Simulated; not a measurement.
# C₂H₁₀InN₃: single points with varied inputs

How do the results and run time of C₂H₁₀InN₃ respond when the settings are drawn wide?

Computed with an electronic-structure code, Gaussian basis. Level: the settings change from run to run.

2 further runs of the same task are left out: 2 for a known fault of the program.

### Step 1. The molecule

The geometry comes from an earlier relaxation with PBE0-D4 in a triple-zeta def2 set; it is a stationary point, not always the lowest conformer. In takes a core potential in def2 sets; no spin-orbit term is included.

SMILES `C[N](C)[In]([NH2])[NH2]`, 16 atoms, charge 0, spin multiplicity 1.

Atoms are counted from 1 here; the program's logs count them from 0.

Bond lengths: C1–N2 1.436 Å, C1–H7 1.093 Å, C1–H8 1.102 Å, C1–H9 1.102 Å, N2–C3 1.436 Å, N2–In4 2.014 Å, C3–H10 1.093 Å, C3–H11 1.102 Å, C3–H12 1.102 Å, In4–N5 2.027 Å, In4–N6 2.027 Å, N5–H13 1.011 Å, N5–H14 1.011 Å, N6–H15 1.011 Å, N6–H16 1.011 Å. Angles: N2–C1–H7 111.3°, N2–C1–H8 111.9°, N2–C1–H9 112.0°, H7–C1–H8 107.1°, H7–C1–H9 107.4°, H8–C1–H9 106.8°, C1–N2–C3 112.9°, C1–N2–In4 123.5°, C3–N2–In4 123.6°, N2–C3–H10 111.3°, N2–C3–H11 112.0°, N2–C3–H12 111.9°, H10–C3–H11 107.4°, H10–C3–H12 107.1°, H11–C3–H12 106.8°, N2–In4–N5 118.5°, N2–In4–N6 118.5°, N5–In4–N6 122.9° and more.

### Step 2. LC-wPBE/def2-TZVPD

Set apart from the defaults: high accuracy, the search for lower states set to off.

in.yaml

```yaml
crystal:
  periodic: [false, false, false]
  atoms:
    - {symbol: C, position_ang: [0.171183, -0.790081, 1.837217]}
    - {symbol: N, position_ang: [0.434698, -0.526820, 0.450388]}
    - {symbol: C, position_ang: [1.537351, -1.289483, -0.063834]}
    - {symbol: In, position_ang: [-0.633496, 0.771384, -0.657757]}
    - {symbol: N, position_ang: [-0.116499, 1.041478, -2.598721]}
    - {symbol: N, position_ang: [-2.176976, 1.750350, 0.218109]}
    - {symbol: H, position_ang: [-0.680370, -0.207123, 2.197469]}
    - {symbol: H, position_ang: [-0.063285, -1.851959, 2.017339]}
    - {symbol: H, position_ang: [1.034574, -0.542329, 2.476436]}
    - {symbol: H, position_ang: [1.724213, -1.058245, -1.115676]}
    - {symbol: H, position_ang: [1.359265, -2.375075, 0.008630]}
    - {symbol: H, position_ang: [2.471201, -1.083406, 0.484300]}
    - {symbol: H, position_ang: [0.313168, 0.245547, -3.049561]}
    - {symbol: H, position_ang: [-0.853978, 1.380604, -3.200645]}
    - {symbol: H, position_ang: [-2.437628, 2.625181, -0.215400]}
    - {symbol: H, position_ang: [-2.083411, 1.909997, 1.211666]}
basis:
  gaussian: {orbitals: def2-TZVPD}
hamiltonian: {xc: {name: LC-wPBE}}
accuracy: high
scf: {lower_state_search: off}
```

Started as:

```console
dft run in.yaml --threads 2 --pin off --events-out ev --progress --plain --max-ram 32768MiB --backend cuda --devices 0, --max-vram 18GiB
```

What it wrote:

```text
Functional definition: LC-wPBE
  name "LC-wPBE"
  cite "Vydrov & Scuseria, J. Chem. Phys. 125, 234109 (2006) doi:10.1063/1.2409292"
  cite "Heyd & Scuseria, J. Chem. Phys. 120, 7274 (2004) doi:10.1063/1.1668634"
  cite "Ernzerhof & Perdew, J. Chem. Phys. 109, 3313 (1998) doi:10.1063/1.476928"
  cite "Perdew, Burke & Ernzerhof, Phys. Rev. Lett. 77, 3865 (1996) doi:10.1103/PhysRevLett.77.3865"
  parent pbe
  parameter omega = 0.4/bohr
  exchange = pbe_x_sr(omega) + exact_x_lr(omega)
  correlation = pbe_c
these checks for a lower state are left out or cut short: stability, starts, cluster_reference, orbital_swaps, neighbouring_geometries, increment
5807 factors; integrals over basis functions are off by at most 3.2e-8 eV
1303 factors; integrals over basis functions are off by at most 1.8e-9 eV
mean field evaluation 1: about -11867.4214 eV, gradient 8.4e1 eV
mean field evaluation 2: about -11867.7930 eV, gradient 8.2e1 eV
mean field evaluation 4: about -11880.7662 eV, gradient 2.8e0 eV
mean field evaluation 8: about -11880.7833 eV, gradient 4.6e-2 eV
mean field evaluation 16: about -11880.7833 eV, gradient 7.2e-5 eV
mean field -11880.78333142 eV, -436.6107343456 hartree, gradient 7.7e-8 eV, S^2 0.000000; 0 other end points of the search recorded, 0 dependent functions left out
reference -11880.78333142 eV, -436.6107343456 hartree; 32, 32 occupied and 299, 299 virtual orbitals, 5807 factors
Total energy: -11880.78333142 eV, -436.6107343456 hartree
Checks for a lower state left out: stability, starts, cluster_reference, orbital_swaps, neighbouring_geometries, increment
```

Wall time 19 s (1 × H100 (card shared with other runs) with 2 threads of AMD EPYC 7R13, shared host); peak host memory 1.4 GiB.

### Step 3. HSE06/def2-TZVPD

Set apart from the defaults: charge -1, multiplicity 2, a grid of angular degree 23, finite nuclei, D4 dispersion.

Changes to in.yaml since step 2:

```diff
@@ -20,5 +20,6 @@
 basis:
-  gaussian: {orbitals: def2-TZVPD}
-hamiltonian: {xc: {name: LC-wPBE}}
-accuracy: high
-scf: {lower_state_search: off}
+  gaussian: {orbitals: def2-TZVPD, final_grid: {core_spheres: 8, valence_spheres: 7, degree: 23}, nuclear_model: gaussian}
+total_charge: -1
+magnetization: {spin_polarized: true, initial_magnetization: 1}
+hamiltonian: {xc: {name: HSE06}, dispersion: d4}
+output: {forces: true}
```

The command is unchanged.

What it wrote:

```text
Functional definition: HSE06
  name "HSE06"
  cite "Heyd, Scuseria & Ernzerhof, J. Chem. Phys. 118, 8207 (2003) doi:10.1063/1.1564060"
  cite "Krukau, Vydrov, Izmaylov & Scuseria, J. Chem. Phys. 125, 224106 (2006) doi:10.1063/1.2404663"
  cite "Heyd & Scuseria, J. Chem. Phys. 120, 7274 (2004) doi:10.1063/1.1668634"
  cite "Ernzerhof & Perdew, J. Chem. Phys. 109, 3313 (1998) doi:10.1063/1.476928"
  cite "Perdew, Burke & Ernzerhof, Phys. Rev. Lett. 77, 3865 (1996) doi:10.1103/PhysRevLett.77.3865"
  parent pbe
  parameter a = 0.25
  parameter omega = 0.11/bohr
  # The whole range is PBE's own exchange, as in plane waves. The composition of these papers is wPBEh.
  exchange = pbe_x - a*pbe_x_sr(omega) + a*exact_x_sr(omega)
  correlation = pbe_c
1908 factors; their error is unknown
259 factors; integrals over basis functions are off by at most 3.2e-7 eV
mean field evaluation 1: about -11858.5101 eV, gradient 6.3e1 eV
mean field evaluation 2: about -11790.8914 eV, gradient 1.2e2 eV
mean field evaluation 4: about -11874.6903 eV, gradient 1.2e1 eV
mean field evaluation 8: about -11875.3293 eV, gradient 3.5e-1 eV
mean field evaluation 16: about -11875.3566 eV, gradient 5.0e-3 eV
mean field evaluation 32: about -11875.2488 eV, gradient 2.1e0 eV
mean field -11875.35656244 eV, -436.4113042639 hartree, gradient 4.8e-5 eV, S^2 0.750729; 4 other end points of the search recorded, 0 dependent functions left out
the calculation of the forces begins
reference -11875.35664016 eV, -436.4113071201 hartree; 33, 32 occupied and 298, 299 virtual orbitals, 1908 factors
Total energy: -11875.65676101 eV, -436.4223363580 hartree
Atom 0 at     0.171183    -0.790081     1.837217 Å, force     0.122693     0.011837    -0.324204 eV/Å
Atom 1 at     0.434698    -0.526820     0.450388 Å, force     0.420070    -0.510717     0.437491 eV/Å
Atom 2 at     1.537351    -1.289483    -0.063834 Å, force    -0.249573     0.144452     0.190700 eV/Å
Atom 3 at    -0.633496     0.771384    -0.657757 Å, force    -0.272332     0.328062    -0.281441 eV/Å
Atom 4 at    -0.116499     1.041478    -2.598721 Å, force     0.362852     0.150447    -0.192257 eV/Å
Atom 5 at    -2.176976     1.750350     0.218109 Å, force    -0.371864    -0.137051     0.181221 eV/Å
Atom 6 at    -0.680370    -0.207123     2.197469 Å, force    -0.054444     0.063484    -0.002163 eV/Å
Atom 7 at    -0.063285    -1.851959     2.017339 Å, force    -0.023957    -0.105834     0.052290 eV/Å
Atom 8 at     1.034574    -0.542329     2.476436 Å, force     0.061866     0.008234     0.093544 eV/Å
Atom 9 at     1.724213    -1.058245    -1.115676 Å, force    -0.021096     0.028342    -0.076200 eV/Å
Atom 10 at     1.359265    -2.375075     0.008630 Å, force     0.021085    -0.109964    -0.006642 eV/Å
Atom 11 at     2.471201    -1.083406     0.484300 Å, force     0.113226    -0.003307     0.040377 eV/Å
Atom 12 at     0.313168     0.245547    -3.049561 Å, force     0.086242    -0.223773    -0.155837 eV/Å
Atom 13 at    -0.853978     1.380604    -3.200645 Å, force    -0.204356     0.067295    -0.099450 eV/Å
Atom 14 at    -2.437628     2.625181    -0.215400 Å, force    -0.014472     0.199182    -0.127953 eV/Å
Atom 15 at    -2.083411     1.909997     1.211666 Å, force     0.024059     0.089311     0.270525 eV/Å
Dipole moment:     0.533568    -0.648395     0.553858 e Å
```

It took 23 s on 1 × H100 (card shared with other runs) with 2 threads of AMD EPYC 7R13, shared host; peak host memory 0.97 GiB.

Largest force 0.793 eV/Å, ⟨S²⟩ 0.751.

### Step 4. PBE0/def2-mTZVP

Set apart from the defaults: atoms shaken by 0.08 Å.

in.yaml

```yaml
crystal:
  periodic: [false, false, false]
  atoms:
    - {symbol: C, position_ang: [0.086848, -0.905648, 1.735765]}
    - {symbol: N, position_ang: [0.436340, -0.514691, 0.438884]}
    - {symbol: C, position_ang: [1.447315, -1.460459, -0.293913]}
    - {symbol: In, position_ang: [-0.592924, 0.875042, -0.535363]}
    - {symbol: N, position_ang: [-0.167743, 1.003580, -2.616894]}
    - {symbol: N, position_ang: [-2.182200, 1.795729, 0.290230]}
    - {symbol: H, position_ang: [-0.733919, -0.254426, 2.147046]}
    - {symbol: H, position_ang: [-0.110620, -1.943296, 2.066680]}
    - {symbol: H, position_ang: [1.039696, -0.533328, 2.538405]}
    - {symbol: H, position_ang: [1.706322, -1.025655, -1.141340]}
    - {symbol: H, position_ang: [1.335416, -2.465396, 0.074976]}
    - {symbol: H, position_ang: [2.406414, -1.138975, 0.559241]}
    - {symbol: H, position_ang: [0.319890, 0.316264, -3.054053]}
    - {symbol: H, position_ang: [-0.683257, 1.482903, -3.275322]}
    - {symbol: H, position_ang: [-2.480500, 2.632534, -0.333397]}
    - {symbol: H, position_ang: [-2.194457, 1.900788, 1.236219]}
basis:
  gaussian: {orbitals: def2-mTZVP}
hamiltonian: {xc: {name: PBE0}}
output: {forces: true}
```

Started as:

```console
dft run in.yaml --threads 2 --pin off --events-out ev --progress --plain --max-ram 32768MiB --backend cpu
```

What it wrote, cut to the lines that bear on the results:

```text
Functional definition: PBE0
  name "PBE0"
  cite "Adamo & Barone, J. Chem. Phys. 110, 6158 (1999) doi:10.1063/1.478522"
  cite "Perdew, Burke & Ernzerhof, Phys. Rev. Lett. 77, 3865 (1996) doi:10.1103/PhysRevLett.77.3865"
  parent pbe
[...]
1614 factors; integrals over basis functions are off by at most 1.1e-3 eV
[...]
mean field -11872.03408266 eV, -436.2892053839 hartree, gradient 6.3e-5 eV, S^2 0.000000; 0 other end points of the search recorded, 0 dependent functions left out
[...]
reference -11872.03413103 eV, -436.2892071616 hartree; 32, 32 occupied and 129, 129 virtual orbitals, 1614 factors
Total energy: -11872.03413103 eV, -436.2892071616 hartree
Atom 0 at     0.086848    -0.905648     1.735765 Å, force     2.084669     2.466072     3.804940 eV/Å
Atom 1 at     0.436340    -0.514691     0.438884 Å, force     0.576736    -2.831203    -2.174858 eV/Å
[...]
Atom 6 at    -0.733919    -0.254426     2.147046 Å, force     0.436319    -0.768534    -0.449167 eV/Å
Atom 7 at    -0.110620    -1.943296     2.066680 Å, force     0.019395     0.104669    -0.908147 eV/Å
Atom 8 at     1.039696    -0.533328     2.538405 Å, force    -2.032304    -1.219993    -1.693207 eV/Å
Atom 9 at     1.706322    -1.025655    -1.141340 Å, force     1.055298     0.802515    -4.372471 eV/Å
Atom 10 at     1.335416    -2.465396     0.074976 Å, force    -0.507162    -0.734878    -1.349960 eV/Å
Atom 11 at     2.406414    -1.138975     0.559241 Å, force    -1.600442    -1.122286    -2.734566 eV/Å
Atom 12 at     0.319890     0.316264    -3.054053 Å, force     1.791342    -2.547016    -1.280706 eV/Å
Atom 13 at    -0.683257     1.482903    -3.275322 Å, force    -1.492219     1.379625    -1.323993 eV/Å
Atom 14 at    -2.480500     2.632534    -0.333397 Å, force     0.499399    -1.763217     2.296413 eV/Å
Atom 15 at    -2.194457     1.900788     1.236219 Å, force    -0.260204     1.069680     3.034152 eV/Å
Dipole moment:    -0.078464     0.091112    -0.027138 e Å
```

It took 5.5 s on 2 threads of AMD EPYC 7R13, shared host.

Largest force 10.810 eV/Å, dipole 0.59 D.

(Continued in part 2 of 2.)
